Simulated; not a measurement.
# BH₃Br (doublet): B3LYP, wB97X-V, wB97M-V over a scan of the distance Br1–H2 along a hydrogen transfer, cc-pVDZ, part 2 of 3

Gaussian basis; cc-pVDZ, all electrons in the functionals. The steps go on from the part before.

## 15. wB97X-V, 1.566 Å

Input file in.yaml:

```yaml
crystal:
  periodic: [false, false, false]
  atoms:
    - {symbol: Br, position_ang: [-0.428717, 0.000000, 0.000000]}
    - {symbol: H, position_ang: [1.137283, 0.000000, 0.000000]}
    - {symbol: B, position_ang: [2.501283, 0.000000, 0.000000]}
    - {symbol: H, position_ang: [3.010356, 0.000000, 1.077008]}
    - {symbol: H, position_ang: [3.010356, 0.000000, -1.077008]}
basis:
  gaussian: {orbitals: cc-pVDZ}
magnetization: {spin_polarized: true, initial_magnetization: 1}
hamiltonian: {xc: {name: wB97X-V}}
```

The run is started by

```sh
$ dft run in.yaml --threads 1 --pin off --events-out ev --progress --plain --max-ram 2393MiB
```

Output, cut to the lines that bear on the results:

```text
Functional definition: wB97X-V
  name "wB97X-V"
  cite "Mardirossian & Head-Gordon, Phys. Chem. Chem. Phys. 16, 9904 (2014) doi:10.1039/C3CP54374A"
  cite "Becke, J. Chem. Phys. 107, 8554 (1997) doi:10.1063/1.475007"
  cite "Vydrov & Van Voorhis, J. Chem. Phys. 133, 244103 (2010) doi:10.1063/1.3521275"
[...]
      + integral(e_c_pw_opposite_spin*poly(b97_u_opposite, cos0, cos1)) + vv10(b, c)
576 factors; integrals over basis functions are off by at most 1.3e-3 eV
156 factors; integrals over basis functions are off by at most 1.1e-5 eV
[...]
mean field -70761.23390726 eV, -2600.4273824047 hartree, gradient 9.6e-6 eV, S^2 0.756440; 0 other end points of the search recorded, 0 dependent functions left out
reference -70761.23390607 eV, -2600.4273823609 hartree; 22, 21 occupied and 34, 35 virtual orbitals, 576 factors
Total energy: -70761.23390607 eV, -2600.4273823609 hartree
```

It took 3.7 s on 1 thread of Intel Xeon 6975P-C, shared host.

From the report: ⟨S²⟩ of the determinant 0.756 (pure doublet: 0.75).

From 1.421 Å: -35.2 kJ/mol.

## 16. wB97X-V, 1.615 Å

Input file in.yaml:

```yaml
crystal:
  periodic: [false, false, false]
  atoms:
    - {symbol: Br, position_ang: [-0.429244, 0.000000, 0.000000]}
    - {symbol: H, position_ang: [1.185756, 0.000000, 0.000000]}
    - {symbol: B, position_ang: [2.500756, 0.000000, 0.000000]}
    - {symbol: H, position_ang: [3.009829, 0.000000, 1.077008]}
    - {symbol: H, position_ang: [3.009829, 0.000000, -1.077008]}
basis:
  gaussian: {orbitals: cc-pVDZ}
magnetization: {spin_polarized: true, initial_magnetization: 1}
hamiltonian: {xc: {name: wB97X-V}}
```

Launched as before.

Output, cut to the lines that bear on the results:

```text
Functional definition: wB97X-V
  name "wB97X-V"
  cite "Mardirossian & Head-Gordon, Phys. Chem. Chem. Phys. 16, 9904 (2014) doi:10.1039/C3CP54374A"
  cite "Becke, J. Chem. Phys. 107, 8554 (1997) doi:10.1063/1.475007"
  cite "Vydrov & Van Voorhis, J. Chem. Phys. 133, 244103 (2010) doi:10.1063/1.3521275"
[...]
      + integral(e_c_pw_opposite_spin*poly(b97_u_opposite, cos0, cos1)) + vv10(b, c)
576 factors; integrals over basis functions are off by at most 1.5e-3 eV
156 factors; integrals over basis functions are off by at most 1.1e-5 eV
[...]
mean field -70761.31352986 eV, -2600.4303084812 hartree, gradient 9.2e-6 eV, S^2 0.756074; 0 other end points of the search recorded, 0 dependent functions left out
reference -70761.31352864 eV, -2600.4303084365 hartree; 22, 21 occupied and 34, 35 virtual orbitals, 576 factors
Total energy: -70761.31352864 eV, -2600.4303084365 hartree
```

Wall time 3.9 s (1 thread of Intel Xeon 6975P-C, shared host).

From the report: ⟨S²⟩ of the determinant 0.756 (pure doublet: 0.75).

From 1.421 Å: -42.9 kJ/mol.

## 17. wB97X-V, 1.663 Å

Input file in.yaml:

```yaml
crystal:
  periodic: [false, false, false]
  atoms:
    - {symbol: Br, position_ang: [-0.429760, 0.000000, 0.000000]}
    - {symbol: H, position_ang: [1.233240, 0.000000, 0.000000]}
    - {symbol: B, position_ang: [2.500240, 0.000000, 0.000000]}
    - {symbol: H, position_ang: [3.009313, 0.000000, 1.077008]}
    - {symbol: H, position_ang: [3.009313, 0.000000, -1.077008]}
basis:
  gaussian: {orbitals: cc-pVDZ}
magnetization: {spin_polarized: true, initial_magnetization: 1}
hamiltonian: {xc: {name: wB97X-V}}
```

The command is unchanged.

Output, cut to the lines that bear on the results:

```text
Functional definition: wB97X-V
  name "wB97X-V"
  cite "Mardirossian & Head-Gordon, Phys. Chem. Chem. Phys. 16, 9904 (2014) doi:10.1039/C3CP54374A"
  cite "Becke, J. Chem. Phys. 107, 8554 (1997) doi:10.1063/1.475007"
  cite "Vydrov & Van Voorhis, J. Chem. Phys. 133, 244103 (2010) doi:10.1063/1.3521275"
[...]
      + integral(e_c_pw_opposite_spin*poly(b97_u_opposite, cos0, cos1)) + vv10(b, c)
576 factors; integrals over basis functions are off by at most 1.6e-3 eV
156 factors; integrals over basis functions are off by at most 1.1e-5 eV
[...]
mean field -70761.36608445 eV, -2600.4322398270 hartree, gradient 8.6e-6 eV, S^2 0.755519; 0 other end points of the search recorded, 0 dependent functions left out
reference -70761.36608322 eV, -2600.4322397817 hartree; 22, 21 occupied and 34, 35 virtual orbitals, 576 factors
Total energy: -70761.36608322 eV, -2600.4322397817 hartree
```

Run time: 4.1 s. Hardware: 1 thread of Intel Xeon 6975P-C, shared host.

From the report: ⟨S²⟩ of the determinant 0.756 (pure doublet: 0.75).

From 1.421 Å: -47.9 kJ/mol.

## 18. wB97X-V, 1.712 Å

Input file in.yaml:

```yaml
crystal:
  periodic: [false, false, false]
  atoms:
    - {symbol: Br, position_ang: [-0.430287, 0.000000, 0.000000]}
    - {symbol: H, position_ang: [1.281713, 0.000000, 0.000000]}
    - {symbol: B, position_ang: [2.499713, 0.000000, 0.000000]}
    - {symbol: H, position_ang: [3.008786, 0.000000, 1.077008]}
    - {symbol: H, position_ang: [3.008786, 0.000000, -1.077008]}
basis:
  gaussian: {orbitals: cc-pVDZ}
magnetization: {spin_polarized: true, initial_magnetization: 1}
hamiltonian: {xc: {name: wB97X-V}}
```

Launched as before.

Output, cut to the lines that bear on the results:

```text
Functional definition: wB97X-V
  name "wB97X-V"
  cite "Mardirossian & Head-Gordon, Phys. Chem. Chem. Phys. 16, 9904 (2014) doi:10.1039/C3CP54374A"
  cite "Becke, J. Chem. Phys. 107, 8554 (1997) doi:10.1063/1.475007"
  cite "Vydrov & Van Voorhis, J. Chem. Phys. 133, 244103 (2010) doi:10.1063/1.3521275"
[...]
      + integral(e_c_pw_opposite_spin*poly(b97_u_opposite, cos0, cos1)) + vv10(b, c)
576 factors; integrals over basis functions are off by at most 1.6e-3 eV
156 factors; integrals over basis functions are off by at most 1.1e-5 eV
[...]
mean field -70761.38489741 eV, -2600.4329311905 hartree, gradient 8.0e-6 eV, S^2 0.754877; 0 other end points of the search recorded, 0 dependent functions left out
reference -70761.38489616 eV, -2600.4329311446 hartree; 22, 21 occupied and 34, 35 virtual orbitals, 576 factors
Total energy: -70761.38489616 eV, -2600.4329311446 hartree
```

Run time: 3.7 s. Hardware: 1 thread of Intel Xeon 6975P-C, shared host.

From the report: ⟨S²⟩ of the determinant 0.755 (pure doublet: 0.75).

From 1.421 Å: -49.7 kJ/mol.

## 19. wB97X-V, 1.760 Å

Input file in.yaml:

```yaml
crystal:
  periodic: [false, false, false]
  atoms:
    - {symbol: Br, position_ang: [-0.430803, 0.000000, 0.000000]}
    - {symbol: H, position_ang: [1.329197, 0.000000, 0.000000]}
    - {symbol: B, position_ang: [2.499197, 0.000000, 0.000000]}
    - {symbol: H, position_ang: [3.008270, 0.000000, 1.077008]}
    - {symbol: H, position_ang: [3.008270, 0.000000, -1.077008]}
basis:
  gaussian: {orbitals: cc-pVDZ}
magnetization: {spin_polarized: true, initial_magnetization: 1}
hamiltonian: {xc: {name: wB97X-V}}
```

Launched as before.

Output, cut to the lines that bear on the results:

```text
Functional definition: wB97X-V
  name "wB97X-V"
  cite "Mardirossian & Head-Gordon, Phys. Chem. Chem. Phys. 16, 9904 (2014) doi:10.1039/C3CP54374A"
  cite "Becke, J. Chem. Phys. 107, 8554 (1997) doi:10.1063/1.475007"
  cite "Vydrov & Van Voorhis, J. Chem. Phys. 133, 244103 (2010) doi:10.1063/1.3521275"
[...]
      + integral(e_c_pw_opposite_spin*poly(b97_u_opposite, cos0, cos1)) + vv10(b, c)
576 factors; integrals over basis functions are off by at most 1.6e-3 eV
156 factors; integrals over basis functions are off by at most 1.1e-5 eV
[...]
mean field -70761.35731072 eV, -2600.4319173982 hartree, gradient 4.1e-5 eV, S^2 0.754268; 1 other end points of the search recorded, 0 dependent functions left out
reference -70761.35730946 eV, -2600.4319173519 hartree; 22, 21 occupied and 34, 35 virtual orbitals, 576 factors
Total energy: -70761.35730946 eV, -2600.4319173519 hartree
```

Run time: 3.9 s. Hardware: 1 thread of Intel Xeon 6975P-C, shared host.

From the report: ⟨S²⟩ of the determinant 0.754 (pure doublet: 0.75).

From 1.421 Å: -47.1 kJ/mol.

## 20. wB97M-V, 1.321 Å

Input file in.yaml:

```yaml
crystal:
  periodic: [false, false, false]
  atoms:
    - {symbol: Br, position_ang: [-0.426083, 0.000000, 0.000000]}
    - {symbol: H, position_ang: [0.894917, 0.000000, 0.000000]}
    - {symbol: B, position_ang: [2.503917, 0.000000, 0.000000]}
    - {symbol: H, position_ang: [3.012991, 0.000000, 1.077008]}
    - {symbol: H, position_ang: [3.012991, 0.000000, -1.077008]}
basis:
  gaussian: {orbitals: cc-pVDZ}
magnetization: {spin_polarized: true, initial_magnetization: 1}
hamiltonian: {xc: {name: wB97M-V}}
output: {orbitals: {seedname: orbitals}}
```

Launched as before.

Output, cut to the lines that bear on the results:

```text
Functional definition: wB97M-V
  name "wB97M-V"
  cite "Mardirossian & Head-Gordon, J. Chem. Phys. 144, 214110 (2016) doi:10.1063/1.4952647"
  cite "Becke, J. Chem. Phys. 107, 8554 (1997) doi:10.1063/1.475007"
  cite "Vydrov & Van Voorhis, J. Chem. Phys. 133, 244103 (2010) doi:10.1063/1.3521275"
  # Of w^i u^j: cxij and so on, Table III.
[...]
  gx(w, u) = 1 - cx + cx01*u + cx10*w
[...]
577 factors; integrals over basis functions are off by at most 1.3e-3 eV
156 factors; integrals over basis functions are off by at most 1.2e-5 eV
[...]
mean field -70762.25968642 eV, -2600.4650790937 hartree, gradient 3.1e-5 eV, S^2 0.752288; 1 other end points of the search recorded, 0 dependent functions left out
reference -70762.25971935 eV, -2600.4650803038 hartree; 22, 21 occupied and 34, 35 virtual orbitals, 577 factors
Total energy: -70762.25971935 eV, -2600.4650803038 hartree
```

Wall time 4.1 s (1 thread of Intel Xeon 6975P-C, shared host).

From the report: ⟨S²⟩ of the determinant 0.752 (pure doublet: 0.75).

## 21. wB97M-V, 1.421 Å

Input file in.yaml:

```yaml
crystal:
  periodic: [false, false, false]
  atoms:
    - {symbol: Br, position_ang: [-0.427154, 0.000000, 0.000000]}
    - {symbol: H, position_ang: [0.993446, 0.000000, 0.000000]}
    - {symbol: B, position_ang: [2.502846, 0.000000, 0.000000]}
    - {symbol: H, position_ang: [3.011920, 0.000000, 1.077008]}
    - {symbol: H, position_ang: [3.011920, 0.000000, -1.077008]}
basis:
  gaussian: {orbitals: cc-pVDZ}
magnetization: {spin_polarized: true, initial_magnetization: 1}
hamiltonian: {xc: {name: wB97M-V}}
output: {forces: true, orbitals: {seedname: orbitals}}
```

The command is unchanged.

Output:

```text
Functional definition: wB97M-V
  name "wB97M-V"
  cite "Mardirossian & Head-Gordon, J. Chem. Phys. 144, 214110 (2016) doi:10.1063/1.4952647"
  cite "Becke, J. Chem. Phys. 107, 8554 (1997) doi:10.1063/1.475007"
  cite "Vydrov & Van Voorhis, J. Chem. Phys. 133, 244103 (2010) doi:10.1063/1.3521275"
  # Of w^i u^j: cxij and so on, Table III.
  parameter omega = 0.3/bohr
  parameter cx = 0.15
  parameter cx01 = 1.007
  parameter cx10 = 0.259
  parameter css00 = 0.443
  parameter css04 = -1.437
  parameter css10 = -4.535
  parameter css20 = -3.390
  parameter css43 = 4.278
  parameter cos00 = 1.000
  parameter cos10 = 1.358
  parameter cos20 = 2.924
  parameter cos21 = -8.812
  parameter cos60 = -1.390
  parameter cos61 = 9.142
  parameter b = 6.0
  parameter c = 0.01
  gx(w, u) = 1 - cx + cx01*u + cx10*w
  gss(w, u) = css00 + css04*u^4 + css10*w + css20*w^2 + css43*w^4*u^3
  gos(w, u) = cos00 + cos10*w + (cos20 + cos21*u)*w^2 + (cos60 + cos61*u)*w^6
  exchange = spin_sum(e_x_unif_sr(omega)*gx(b97_w, b97_u_x)) + cx*exact_x_sr(omega) + exact_x_lr(omega)
  correlation = spin_sum(e_c_pw_mod_same_spin*gss(b97_w, b97_u_same))
      + integral(e_c_pw_mod_opposite_spin*gos(b97_w_opposite, b97_u_opposite)) + vv10(b, c)
578 factors; integrals over basis functions are off by at most 1.1e-3 eV
156 factors; integrals over basis functions are off by at most 1.3e-5 eV
mean field evaluation 1: about -70762.2942 eV, gradient 6.3e0 eV
mean field evaluation 2: about -70762.5808 eV, gradient 3.1e0 eV
mean field evaluation 4: about -70762.6463 eV, gradient 1.7e-1 eV
mean field evaluation 8: about -70762.6827 eV, gradient 1.4e-2 eV
mean field evaluation 16: about -70761.8819 eV, gradient 3.8e0 eV
mean field -70762.68273468 eV, -2600.4806258305 hartree, gradient 7.9e-5 eV, S^2 0.753282; 1 other end points of the search recorded, 0 dependent functions left out
the calculation of the forces begins
reference -70762.68276760 eV, -2600.4806270401 hartree; 22, 21 occupied and 34, 35 virtual orbitals, 578 factors
Total energy: -70762.68276760 eV, -2600.4806270401 hartree
Atom 0 at    -0.427154     0.000000     0.000000 Å, force    -3.783162     0.000000     0.000000 eV/Å
Atom 1 at     0.993446     0.000000     0.000000 Å, force     3.276262    -0.000000    -0.000000 eV/Å
Atom 2 at     2.502846     0.000000     0.000000 Å, force     0.435286     0.000000     0.000000 eV/Å
Atom 3 at     3.011920     0.000000     1.077008 Å, force     0.035807    -0.000000     0.130582 eV/Å
Atom 4 at     3.011920     0.000000    -1.077008 Å, force     0.035807     0.000000    -0.130582 eV/Å
Dipole moment:     0.479109    -0.000000     0.000000 e Å
```

Wall time 4.8 s (1 thread of Intel Xeon 6975P-C, shared host).

From the report: ⟨S²⟩ of the determinant 0.753 (pure doublet: 0.75).

## 22. wB97M-V, 1.469 Å

Input file in.yaml:

```yaml
crystal:
  periodic: [false, false, false]
  atoms:
    - {symbol: Br, position_ang: [-0.427674, 0.000000, 0.000000]}
    - {symbol: H, position_ang: [1.041326, 0.000000, 0.000000]}
    - {symbol: B, position_ang: [2.502326, 0.000000, 0.000000]}
    - {symbol: H, position_ang: [3.011399, 0.000000, 1.077008]}
    - {symbol: H, position_ang: [3.011399, 0.000000, -1.077008]}
basis:
  gaussian: {orbitals: cc-pVDZ}
magnetization: {spin_polarized: true, initial_magnetization: 1}
hamiltonian: {xc: {name: wB97M-V}}
output: {orbitals: {seedname: orbitals}}
```

Same command.

Output, cut to the lines that bear on the results:

```text
Functional definition: wB97M-V
  name "wB97M-V"
  cite "Mardirossian & Head-Gordon, J. Chem. Phys. 144, 214110 (2016) doi:10.1063/1.4952647"
  cite "Becke, J. Chem. Phys. 107, 8554 (1997) doi:10.1063/1.475007"
  cite "Vydrov & Van Voorhis, J. Chem. Phys. 133, 244103 (2010) doi:10.1063/1.3521275"
  # Of w^i u^j: cxij and so on, Table III.
[...]
  gx(w, u) = 1 - cx + cx01*u + cx10*w
[...]
576 factors; integrals over basis functions are off by at most 1.3e-3 eV
156 factors; integrals over basis functions are off by at most 1.2e-5 eV
[...]
mean field -70762.82638131 eV, -2600.4859047467 hartree, gradient 3.4e-5 eV, S^2 0.753666; 1 other end points of the search recorded, 0 dependent functions left out
reference -70762.82641421 eV, -2600.4859059557 hartree; 22, 21 occupied and 34, 35 virtual orbitals, 576 factors
Total energy: -70762.82641421 eV, -2600.4859059557 hartree
```

Run time: 4.1 s. Hardware: 1 thread of Intel Xeon 6975P-C, shared host.

From the report: ⟨S²⟩ of the determinant 0.754 (pure doublet: 0.75).

From 1.421 Å: -13.9 kJ/mol.

## 23. wB97M-V, 1.518 Å

Input file in.yaml:

```yaml
crystal:
  periodic: [false, false, false]
  atoms:
    - {symbol: Br, position_ang: [-0.428201, 0.000000, 0.000000]}
    - {symbol: H, position_ang: [1.089799, 0.000000, 0.000000]}
    - {symbol: B, position_ang: [2.501799, 0.000000, 0.000000]}
    - {symbol: H, position_ang: [3.010872, 0.000000, 1.077008]}
    - {symbol: H, position_ang: [3.010872, 0.000000, -1.077008]}
basis:
  gaussian: {orbitals: cc-pVDZ}
magnetization: {spin_polarized: true, initial_magnetization: 1}
hamiltonian: {xc: {name: wB97M-V}}
output: {forces: true, orbitals: {seedname: orbitals}}
```

The command is unchanged.

Output:

```text
Functional definition: wB97M-V
  name "wB97M-V"
  cite "Mardirossian & Head-Gordon, J. Chem. Phys. 144, 214110 (2016) doi:10.1063/1.4952647"
  cite "Becke, J. Chem. Phys. 107, 8554 (1997) doi:10.1063/1.475007"
  cite "Vydrov & Van Voorhis, J. Chem. Phys. 133, 244103 (2010) doi:10.1063/1.3521275"
  # Of w^i u^j: cxij and so on, Table III.
  parameter omega = 0.3/bohr
  parameter cx = 0.15
  parameter cx01 = 1.007
  parameter cx10 = 0.259
  parameter css00 = 0.443
  parameter css04 = -1.437
  parameter css10 = -4.535
  parameter css20 = -3.390
  parameter css43 = 4.278
  parameter cos00 = 1.000
  parameter cos10 = 1.358
  parameter cos20 = 2.924
  parameter cos21 = -8.812
  parameter cos60 = -1.390
  parameter cos61 = 9.142
  parameter b = 6.0
  parameter c = 0.01
  gx(w, u) = 1 - cx + cx01*u + cx10*w
  gss(w, u) = css00 + css04*u^4 + css10*w + css20*w^2 + css43*w^4*u^3
  gos(w, u) = cos00 + cos10*w + (cos20 + cos21*u)*w^2 + (cos60 + cos61*u)*w^6
  exchange = spin_sum(e_x_unif_sr(omega)*gx(b97_w, b97_u_x)) + cx*exact_x_sr(omega) + exact_x_lr(omega)
  correlation = spin_sum(e_c_pw_mod_same_spin*gss(b97_w, b97_u_same))
      + integral(e_c_pw_mod_opposite_spin*gos(b97_w_opposite, b97_u_opposite)) + vv10(b, c)
576 factors; integrals over basis functions are off by at most 1.2e-3 eV
156 factors; integrals over basis functions are off by at most 1.1e-5 eV
mean field evaluation 1: about -70762.5328 eV, gradient 6.3e0 eV
mean field evaluation 2: about -70762.8319 eV, gradient 3.4e0 eV
mean field evaluation 4: about -70762.9098 eV, gradient 2.1e-1 eV
mean field evaluation 8: about -70762.9479 eV, gradient 2.1e-2 eV
mean field evaluation 16: about -70762.9479 eV, gradient 3.4e-5 eV
mean field -70762.94791059 eV, -2600.4903708654 hartree, gradient 3.3e-5 eV, S^2 0.753876; 0 other end points of the search recorded, 0 dependent functions left out
the calculation of the forces begins
reference -70762.94794347 eV, -2600.4903720737 hartree; 22, 21 occupied and 34, 35 virtual orbitals, 576 factors
Total energy: -70762.94794347 eV, -2600.4903720737 hartree
Atom 0 at    -0.428201     0.000000     0.000000 Å, force    -2.495190    -0.000000     0.000000 eV/Å
Atom 1 at     1.089799     0.000000     0.000000 Å, force     2.280956     0.000000     0.000000 eV/Å
Atom 2 at     2.501799     0.000000     0.000000 Å, force     0.102788     0.000000    -0.000000 eV/Å
Atom 3 at     3.010872     0.000000     1.077008 Å, force     0.055723     0.000000     0.097358 eV/Å
Atom 4 at     3.010872     0.000000    -1.077008 Å, force     0.055723    -0.000000    -0.097358 eV/Å
Dipole moment:     0.505227     0.000000     0.000000 e Å
```

Run time: 4.6 s. Hardware: 1 thread of Intel Xeon 6975P-C, shared host.

From the report: ⟨S²⟩ of the determinant 0.754 (pure doublet: 0.75).

From 1.421 Å: -25.6 kJ/mol.

## 24. wB97M-V, 1.566 Å

Input file in.yaml:

```yaml
crystal:
  periodic: [false, false, false]
  atoms:
    - {symbol: Br, position_ang: [-0.428717, 0.000000, 0.000000]}
    - {symbol: H, position_ang: [1.137283, 0.000000, 0.000000]}
    - {symbol: B, position_ang: [2.501283, 0.000000, 0.000000]}
    - {symbol: H, position_ang: [3.010356, 0.000000, 1.077008]}
    - {symbol: H, position_ang: [3.010356, 0.000000, -1.077008]}
basis:
  gaussian: {orbitals: cc-pVDZ}
magnetization: {spin_polarized: true, initial_magnetization: 1}
hamiltonian: {xc: {name: wB97M-V}}
output: {orbitals: {seedname: orbitals}}
```

The command is unchanged.

Output, cut to the lines that bear on the results:

```text
Functional definition: wB97M-V
  name "wB97M-V"
  cite "Mardirossian & Head-Gordon, J. Chem. Phys. 144, 214110 (2016) doi:10.1063/1.4952647"
  cite "Becke, J. Chem. Phys. 107, 8554 (1997) doi:10.1063/1.475007"
  cite "Vydrov & Van Voorhis, J. Chem. Phys. 133, 244103 (2010) doi:10.1063/1.3521275"
  # Of w^i u^j: cxij and so on, Table III.
[...]
  gx(w, u) = 1 - cx + cx01*u + cx10*w
[...]
576 factors; integrals over basis functions are off by at most 1.3e-3 eV
156 factors; integrals over basis functions are off by at most 1.1e-5 eV
[...]
mean field -70763.04878869 eV, -2600.4940780670 hartree, gradient 3.3e-5 eV, S^2 0.753872; 0 other end points of the search recorded, 0 dependent functions left out
reference -70763.04882154 eV, -2600.4940792745 hartree; 22, 21 occupied and 34, 35 virtual orbitals, 576 factors
Total energy: -70763.04882154 eV, -2600.4940792745 hartree
```

Run time: 4.1 s. Hardware: 1 thread of Intel Xeon 6975P-C, shared host.

From the report: ⟨S²⟩ of the determinant 0.754 (pure doublet: 0.75).

From 1.421 Å: -35.3 kJ/mol.

[end of part 2 of 3]
